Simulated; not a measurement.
Crystal: CoSi.

```xyz
8
Lattice="4.4380 0.0000 0.0000 0.0000 4.4380 0.0000 0.0000 0.0000 4.4380" Properties=species:S:1:pos:R:3 pbc="T T T"
Co    3.8167    2.8403    1.5977
Co    2.8403    1.5977    3.8167
Co    1.5977    3.8167    2.8403
Co    0.6213    0.6213    0.6213
Si    0.6968    1.5222    2.9158
Si    1.5222    2.9158    0.6968
Si    2.9158    0.6968    1.5222
Si    3.7412    3.7412    3.7412
```

Base run:

```yaml
Program: an electronic-structure code
Functional: PBEsol
Potentials_or_basis: built-in PAW
Cutoff: "420 eV (not typed: the program's choice for these potentials)"
k_mesh: 5 × 5 × 5
Occupations: fermi-dirac, width 0.05 eV
Spin: collinear spin, ferromagnetic start
Starting_moments: "[4.0, 4.0, 4.0, 4.0, 0.0, 0.0, 0.0, 0.0] μB"
Fixed_moment: 16 μB
```

Its results: pressure 61.1 GPa; site moments Co +2.72; Si +0.50 μB; largest force 1.114 eV/Å.

Q: The run is repeated on the same cell with these changes: fixed moment from 16 μB to 6 μB; moments at the start from [4.0, 4.0, 4.0, 4.0, 0.0, 0.0, 0.0, 0.0] to [1.5, 1.5, 1.5, 1.5, 0.0, 0.0, 0.0, 0.0]. What comes out?

A: Pressure 8.1 GPa; site moments Co +1.35; Si +0.07 μB; largest force 0.241 eV/Å.

Caveats: the total moment is fixed, so each spin has its own Fermi level; the PAW data sets come from PBE, with cores solved anew for the run's functional, which leaves a small shift of forces and pressure; the thresholds are loose for stress; the pressure on the cell as given is tens of GPa (some runs); forces of over 1 eV/Å show positions far from the minimum, so gaps and moduli don't describe the material at rest (some runs).

Of two timed runs behind this (PBEsol single point; inputs of 8 atoms), the shorter needed 3.1 s of wall time and the longer 3.3 s, on 4 threads of Arm Neoverse V2. Launch command: `dft run input.yaml --threads 4 --pin off --max-ram 11264MiB --backend cpu --events-out ev --progress --plain --runs-dir out`. The hosts were shared with other jobs. The program was a development build.
